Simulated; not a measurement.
# ZnS: response to strain, part 2 of 2

Aim: deform ZnS (zz strain of +1 %) and compute stress, forces and field gradients with LAPW, PAW and all-electron datasets made for the crystal.

DFT PBE; a database cell (COD). «Crystal datasets» are all-electron PAW datasets made for this crystal.

**5. All-electron PAW on datasets made for the crystal**

Input file input.yaml:

```yaml
crystal:
  lattice:
    - [3.8109987816, 0.0, 0.0]
    - [-1.9054993908, 3.3004217586, 0.0]
    - [0.0, 0.0, 6.29634]
  atoms:
    - { symbol: Zn, position: [0.3333333333, 0.6666666667, 0.0] }
    - { symbol: Zn, position: [0.6666666667, 0.3333333333, 0.5] }
    - { symbol: S, position: [0.3333333333, 0.6666666667, 0.385] }
    - { symbol: S, position: [0.6666666667, 0.3333333333, 0.885] }
kpoints:
  mp_grid: { grid: [8, 8, 5] }
scf:
  occupations: { method: fermi_dirac, width: 0.03 }
hamiltonian:
  xc: pbe
  pseudopotentials: { kind: all_electron, datasets: crystal }
output:
  forces: true
  stress: true
  eigenvalues: true
  efg: { contact_densities: true }
```

Started as:

```bash
$ dft run input.yaml --threads 1 --pin off --max-ram 4096MiB --backend cpu --events-out ev --progress --plain --runs-dir out
```

What it wrote:

```text
hamiltonian.pseudopotentials.datasets: crystal makes datasets for this crystal and solves the spheres of its atoms anew in each pass: cutoff 280.0 eV, the density's 1120.0 eV; for an error of 0.50 meV an atom under PBE, 2.0 meV for the cell; an energy difference from a run of another recipe may be off by several times the error for the cell, under r2SCAN by more, where some 0.1 meV an atom stays at smaller errors; S in spheres of 1.053 Å, 6 of its electrons in bands; Zn in spheres of 1.259 Å, 12 of its electrons in bands, 8 on its site; only band paths and densities of states list, in semicore columns, the levels of the semicore shells that are solved separately: 3s of Zn, 3p of Zn
Engine: dft
Pseudopotentials: kind: all_electron
Pseudopotential: Zn, paw, valence charge 20, recommended cutoff 280 eV (normal), Koelling and Harmon's equation, gaussian nucleus
Pseudopotential: S, paw, valence charge 6, recommended cutoff 280 eV (normal), Koelling and Harmon's equation, gaussian nucleus
Functional definition: PBE
  parameter kappa = 0.804
  parameter beta = 0.06672455060314922
  exchange = pbe_x(kappa = kappa, mu = beta*pi^2/3)
  correlation = pbe_c(beta = beta)
Crystal: 4 atoms, lattice volume = 79.195 Å³
Basis set: ecut = 280 eV, 833 PW (Γ), exchange–correlation on 48×48×72 points (8 copies of the dense FFT grid, shifted against one another)
Bands: 22, of which v1, the nominal top of the filled ones, is band 18 counted from 1 (17 counted from 0)
Symmetry: 12 space group operations
Space group: P63mc (ITA 186), of the structure as read, at distance tolerance 4.3e-5 Å
k-points: 30 of 320 (time reversal used)
Non-local potential: Zn, projectors of the file, l = 0: 1, l = 1: 1, l = 2: 2
Non-local potential: S, projectors of the file, l = 0: 1, l = 1: 1, l = 2: 2
PAW form: soft (Blöchl's): semilocal exchange-correlation on the pseudo side does not see the compensation charge
PAW one-centre angular grid: Zn, 590 points (default); XC on its mesh's 1895 points in the sphere
PAW one-centre angular grid: S, 110 points (default); XC on its mesh's 1899 points in the sphere
Initial density: superposition of atomic densities (neutral atoms: chi_scale 0, normalization atom)
Initial wavefunctions: pseudopotential atomic-orbital guess
Functional: x = pbe(κ = 0.804, μ = 0.2195149727645171), c = pbe(β = 0.06672455060314922)
iter 1 solved again at ethr=7.25e-3 eV; its pass at ethr=1.00e-1 eV (dr2=2.61e0 eV) is discarded
SCF iter   1: F=—  HF=-119475.337700 eV  |F-HF|=—  |Δ(HF+E_count)|=         —  Δρ=4.38e-2  dr2=2.53e0  ethr=7.25e-3  ⟨swp⟩=2.5  Hψ=3338  notcnv=0
preconditioner: auto → Resta (q_TF=auto, 2.392 Å⁻¹)  ε∞=7.2  [insulator: Δε(μ)=2.418 eV  Ē_g=10.058 eV  σ=0.030 eV  W_gap=1.00  n_scr=22 (ndim 8)  ℏωp=25.0 eV  f_vac=0.008  D(μ)=0.00/eV (n_scr^D=0)  ε∞_Penn≈7.2]
SCF iter   2: F=—  HF=-119474.731845 eV  |F-HF|=—  |Δ(HF+E_count)|=   6.06e-1  Δρ=2.15e-2  dr2=4.81e-1  ethr=7.03e-3  ⟨swp⟩=3.0  Hψ=1460  notcnv=0  defer=1
SCF iter   3: F=—  HF=-119474.680056 eV  |F-HF|=—  |Δ(HF+E_count)|=   5.18e-2  Δρ=1.13e-2  dr2=9.85e-2  ethr=1.34e-3  ⟨swp⟩=3.7  Hψ=1841  notcnv=0  defer=5
SCF iter   4: F=—  HF=-119474.622871 eV  |F-HF|=—  |Δ(HF+E_count)|=   5.72e-2  Δρ=4.61e-3  dr2=1.18e-2  ethr=2.73e-4  ⟨swp⟩=3.2  Hψ=2144  notcnv=0  defer=3
SCF iter   5: F=—  HF=-119474.623086 eV  |F-HF|=—  |Δ(HF+E_count)|=   2.15e-4  Δρ=1.78e-3  dr2=2.32e-3  ethr=3.28e-5  ⟨swp⟩=2.8  Hψ=1349  notcnv=0  defer=3
iter 6 solved again at ethr=4.98e-7 eV; its pass at ethr=6.43e-6 eV (dr2=1.79e-4 eV) is discarded
SCF iter   6: F=—  HF=-119474.627412 eV  |F-HF|=—  |Δ(HF+E_count)|=   4.33e-3  Δρ=4.04e-4  dr2=1.85e-4  ethr=4.98e-7  ⟨swp⟩=2.2  Hψ=2883  notcnv=0  defer=2
SCF iter   7: F=—  HF=-119474.627570 eV  |F-HF|=—  |Δ(HF+E_count)|=   1.59e-4  Δρ=1.64e-4  dr2=3.07e-5  ethr=4.98e-7  ⟨swp⟩=3.1  Hψ=1673  notcnv=0  defer=2
SCF iter   8: F=—  HF=-119474.627625 eV  |F-HF|=—  |Δ(HF+E_count)|=   5.48e-5  Δρ=5.37e-5  dr2=4.13e-6  ethr=8.52e-8  ⟨swp⟩=3.0  Hψ=1454  notcnv=0  defer=1
SCF iter   9: F=—  HF=-119474.627635 eV  |F-HF|=—  |Δ(HF+E_count)|=   9.85e-6  Δρ=1.20e-5  dr2=1.65e-7  ethr=1.15e-8  ⟨swp⟩=3.0  Hψ=1621  notcnv=0  defer=1
SCF iter  10: F=-119474.627635 eV  HF=-119474.627635 eV  |F-HF|=3.32e-9  |Δ(HF+E_count)|=   3.39e-7  Δρ=3.36e-6  dr2=1.06e-8  ethr=4.58e-10  ⟨swp⟩=3.0  Hψ=1747  notcnv=0
SCF 1 converged in 10 iterations: F = -119474.627634 eV  dr2 = 1.06e-8
  Residual-converged pass: ⟨swp⟩=3.2  Hψ=1399  notcnv=0  max |occ|·‖R‖ = 6.5e-6 eV (tolerance 6.7e-6 eV)  dr2=1.07e-8  dr2_onsite=1.17e-8  max |Δocc| = 4.0e-21
SCF converged after 10 iterations
Free energy (F): -119474.627634 eV
Harris-Foulkes:  -119474.627634 eV  (|F-HF|=3.32e-9)
Internal energy: -119474.627634 eV  (E = F + TS)
E sigma→0 (E₀):  -119474.627634 eV
Past the cutoff: the bands carry plane waves up to 1.75 times it, of which those up to 1.5 times it add -0.000326 eV an atom, each by itself; the spheres take 0.000349 eV an atom off the energy for waves past 1.75 times it
By the cutoff:   a pressure is off by up to 0.008 GPa (1.2 times the spheres' own share and the shells' term, over an atom's volume, and 0.004 GPa: a bound that held against runs at twice the plane waves)
Past the cutoffs: a stress includes 0.0031 GPa for waves and charges beyond them, in addition to the slope of what the spheres take
In the spheres:  the bands' charges fall short by 2.7e-6 e at most (sound up to 1e-3), those of shells solved beside the bands by 2.4e-8 e (sound up to 5e-4)
Fermi energy:    8.370844 eV
--- Per-component energies (eV) ---
  The terms above E_closure are by the made datasets' own strengths, without shells solved beside the bands.
--- Forces (eV/Å), atoms counted from 1 ---
  atom   1  Zn     0.00000000    -0.00000000     0.35205540
  atom   2  Zn     0.00000000     0.00000000     0.35205540
  atom   3  S      0.00000000    -0.00000000    -0.35205702
  atom   4  S     -0.00000000     0.00000000    -0.35205702
  max |Σ_I F_I| component: 3.25e-6 eV/Å
--- Stress (GPa, compression-positive) ---
        2.697490       0.000000       0.000000
        0.000000       2.697490       0.000000
        0.000000       0.000000      -0.396077
  P = ⅓ Tr σ = 1.6663 GPa (16.663 kbar)
  It holds what live shells' own plane waves past their cutoff add
--- PAW observables at the nuclei: V_zz in 10²¹ V/m², potentials from the cell's mean, atoms counted from 1 ---
  atom   1  Zn V_zz =    +2.217547   η = 0.0000   by run symmetry: allowed
            electrostatic potential = -3941.449362 V   contact ρ = 166675.104402 e/Å³
  atom   2  Zn V_zz =    +2.217547   η = 0.0000   by run symmetry: allowed
            electrostatic potential = -3941.449362 V   contact ρ = 166675.104402 e/Å³
  atom   3  S  V_zz =    -0.468837   η = 0.0000   by run symmetry: allowed
            electrostatic potential = -1632.862828 V   contact ρ = 19783.139408 e/Å³
  atom   4  S  V_zz =    -0.468837   η = 0.0000   by run symmetry: allowed
            electrostatic potential = -1632.862828 V   contact ρ = 19783.139408 e/Å³
--- Band table (eV; the first three rows and the last of 30) ---
  k-point 0: bands = ["-5.8719", "-4.9905", "0.9203", "0.9203", "0.9815", "0.9815", "1.0004", "1.3967", "1.3967", "1.4717", "1.4717", "1.6199", "2.1681", "6.4504", "6.4504", "7.2341", "7.2544", "7.2544", "9.4557", "10.3032"]
  k-point 1: bands = ["-5.7990", "-5.0886", "0.9241", "0.9241", "0.9736", "0.9736", "0.9975", "1.3218", "1.4055", "1.4055", "1.4662", "1.4662", "2.7796", "6.4663", "6.5217", "6.5217", "7.1715", "7.1715", "10.1135", "10.4040"]
  k-point 2: bands = ["-5.5987", "-5.3290", "0.9361", "0.9361", "0.9549", "0.9549", "1.0088", "1.0909", "1.4269", "1.4269", "1.4501", "1.4501", "3.8684", "5.1572", "6.7133", "6.7133", "6.9611", "6.9611", "10.6595", "10.7651"]
  k-point 29: bands = ["-4.7319", "-4.6904", "1.0593", "1.1154", "1.1197", "1.1705", "1.2906", "1.2937", "1.4071", "1.4101", "1.7052", "1.7496", "2.4927", "2.6170", "4.1380", "4.5975", "5.7780", "6.0066", "11.6338", "11.9421"]
```

It took 11 s on 1 thread of Intel Xeon 6975P-C (Granite Rapids), shared host; peak memory 0.67 GiB.

Read from it: pressure 1.67 GPa; gap on the k mesh 2.20 eV; largest force 0.352 eV/Å; Vzz Zn1 2.22 (η = 0.00), S3 -0.47 (η = 0.00) (10²¹ V/m²).

**6. Side by side**

Stress (GPa, compression positive):

| method | xx | yy | zz | yz | xz | xy |
| --- | --- | --- | --- | --- | --- | --- |
| LAPW | 2.70 | 2.70 | -0.39 | 0.00 | 0.00 | 0.00 |
| PAW | 2.69 | 2.69 | -0.41 | 0.00 | 0.00 | 0.00 |
| crystal datasets | 2.70 | 2.70 | -0.40 | 0.00 | 0.00 | 0.00 |

Forces (eV/Å):

```
atom  LAPW x  LAPW y  LAPW z  PAW x  PAW y   PAW z  crystal datasets x  crystal datasets y  crystal datasets z
 Zn1   0.000   0.000   0.352  0.000  0.000   0.352               0.000               0.000               0.352
 Zn2   0.000   0.000   0.352  0.000  0.000   0.352               0.000               0.000               0.352
  S3   0.000   0.000  -0.352  0.000  0.000  -0.352               0.000               0.000              -0.352
  S4   0.000   0.000  -0.352  0.000  0.000  -0.352               0.000               0.000              -0.352
```

| method | pressure (GPa) | gap on the k mesh (eV) | largest force (eV/Å) | Vzz Zn1 (10²¹ V/m²) | Vzz S3 (10²¹ V/m²) | SCF cycles, all passes |
| --- | --- | --- | --- | --- | --- | --- |
| LAPW | 1.67 | 2.20 | 0.352 | – | – | 9 |
| PAW | 1.66 | 2.20 | 0.352 | 2.20 | -0.48 | 6 |
| crystal datasets | 1.67 | 2.20 | 0.352 | 2.22 | -0.47 | 10 |

**7. Results**

The summary covers parts 1 to 2.

| quantity | value |
| --- | --- |
| pressure | LAPW 1.67, PAW 1.66, crystal datasets 1.67 GPa |
| largest shear or deviatoric stress (LAPW) | 2.06 GPa |

**Reading.** The largest part of the stress beyond the pressure is 2.06 GPa in size, in the zz component; the atoms are carried along and not relaxed. No run of the undeformed cell stands beside it, so the pressure holds what the given cell had before the change. PAW: stress within 0.02 GPa of LAPW, forces within 1 meV/Å. Crystal datasets: stress within 0.01 GPa of LAPW, forces within 1 meV/Å.
